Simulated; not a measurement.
# Al₃GaN₄: a line through a two-coordinate scan

Computed with an electronic-structure code (DFT PBE, scalar-relativistic, plane waves, PAW, unless a step's input says otherwise).

## (1) The starting structure

The structure is cubic, space group P-43m (No. 215). Conventional cell: a = 4.439 Å, b = 4.439 Å, c = 4.439 Å, α = 90.00°, β = 90.00°, γ = 90.00°. Al (site symmetry -42m) has 4 N at 1.91 Å as nearest neighbours. Around Ga (site symmetry -43m) lie 4 N at 1.97 Å. N (site symmetry 3m) has 3 Al at 1.91 Å and 1 Ga at 1.97 Å as nearest neighbours.

As a file:

```
CELL_PARAMETERS angstrom
4.43859 0.00000 0.00000
0.00000 4.43859 0.00000
0.00000 0.00000 4.43859
ATOMIC_POSITIONS crystal
Al 0.50000 0.50000 0.00000
Al 0.50000 0.00000 0.50000
Al 0.00000 0.50000 0.50000
Ga 0.00000 0.00000 0.00000
N 0.74405 0.74405 0.25595
N 0.74405 0.25595 0.74405
N 0.25595 0.74405 0.74405
N 0.25595 0.25595 0.25595
```

It goes back to a database entry, which need not be the stable form.

It is the result of an earlier relaxation at this level (volume 10.93 Å³/atom; gap on the mesh: 3.31 eV).

## (2) What is varied

The energy is mapped over volume and the cell's shape.

First coordinate, volume per atom: 7 values from 9.18 to 12.68 Å³. Second coordinate, c/a of the conventional cell: 7 values from 0.834 to 1.200.

Nothing else is relaxed (fractional coordinates fixed). Energies count from the relaxed crystal. Points are written as (first, second).

## (3) Point (10.35 Å³, 0.834)

input.yaml

```yaml
crystal:
  lattice:
    - [4.6308733153, 0.0, 0.0]
    - [0.0, 4.6308733153, 0.0]
    - [0.0, 0.0, 3.8602959956]
  atoms:
    - { symbol: Al, position: [0.5, 0.5, 0.0] }
    - { symbol: Al, position: [0.5, 0.0, 0.5] }
    - { symbol: Al, position: [0.0, 0.5, 0.5] }
    - { symbol: Ga, position: [0.0, 0.0, 0.0] }
    - { symbol: "N", position: [0.7440500565, 0.7440500565, 0.2559499435] }
    - { symbol: "N", position: [0.7440500565, 0.2559499435, 0.7440500565] }
    - { symbol: "N", position: [0.2559499435, 0.7440500565, 0.7440500565] }
    - { symbol: "N", position: [0.2559499435, 0.2559499435, 0.2559499435] }
basis:
  ecutwfc: 520.0
kpoints:
  mp_grid: { grid: [6, 6, 6] }
hamiltonian:
  xc: pbe
scf:
  occupations: { method: gaussian, width: 0.05 }
output:
  forces: true
  stress: true
  eigenvalues: true
```

Run with:

```bash
dft run input.yaml --threads 2 --pin off --max-ram 4096MiB --backend cpu --events-out ev --progress --plain --runs-dir out
```

What time and memory should one allow on 2 threads of Intel Xeon at 2.50GHz (Skylake/Cascade Lake), shared host?

About 10 s, with a peak of 0.42 GiB.
